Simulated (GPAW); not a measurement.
Runs of GPAW 26.7.0 on Mn3Al. It takes space group Fm-3m (No. 225, cubic). The conventional cell has a = 5.716 Å, b = 5.716 Å, c = 5.716 Å, α = 90.00°, β = 90.00°, γ = 90.00°. Around Mn (site symmetry m-3m) lie 8 Mn at 2.48 Å. Mn (site symmetry -43m) has 4 Mn at 2.48 Å and 4 Al at 2.48 Å as nearest neighbours. Around Al (site symmetry m-3m) lie 8 Mn at 2.48 Å. The cell comes from a database or a generator and needn't be the stable form of this composition.

| level | U | pressure (GPa) | moment (μB) |
| --- | --- | --- | --- |
| PBEsol+U | Mn d U = 4 eV | 50.9 | 10.71 |
| PBEsol+U | Mn d U = 3 eV | 44.2 | 10.30 |
| PBEsol+U | Mn d U = 2 eV | 31.4 | 9.16 |
| PBEsol+U | Mn d U = 1 eV | 11.0 | 5.84 |
| PBEsol | - | (a) | 2.52 |

Alike in all rows: task band structure; potentials or basis PAW data sets generated in the run's folder for this functional, pw; spin collinear, ferromagnetic start; cell as given; k mesh 7 × 7 × 7; cutoff (eV) 600; smearing fermi-dirac 0.05 eV.

Q: Estimate the missing entries.

A: (a) -7.8.

Caveats: the U is typed as a test and isn't derived for this compound (some runs); the pressure on the cell as given is tens of GPa (some runs); the moment fell far below its start of 4 μB, so a state of higher moment may lie lower in energy (some runs).

Not every run made on this cell is shown here.

Wall-clock times with 4 atoms in the input: PBEsol+U band structure (4 runs), 3.9 to 5.1 min each; PBEsol band structure, 4.6 min. They ran on one thread of Arm Neoverse V2. Each time covers all that its run computed. The hosts were shared with other jobs.
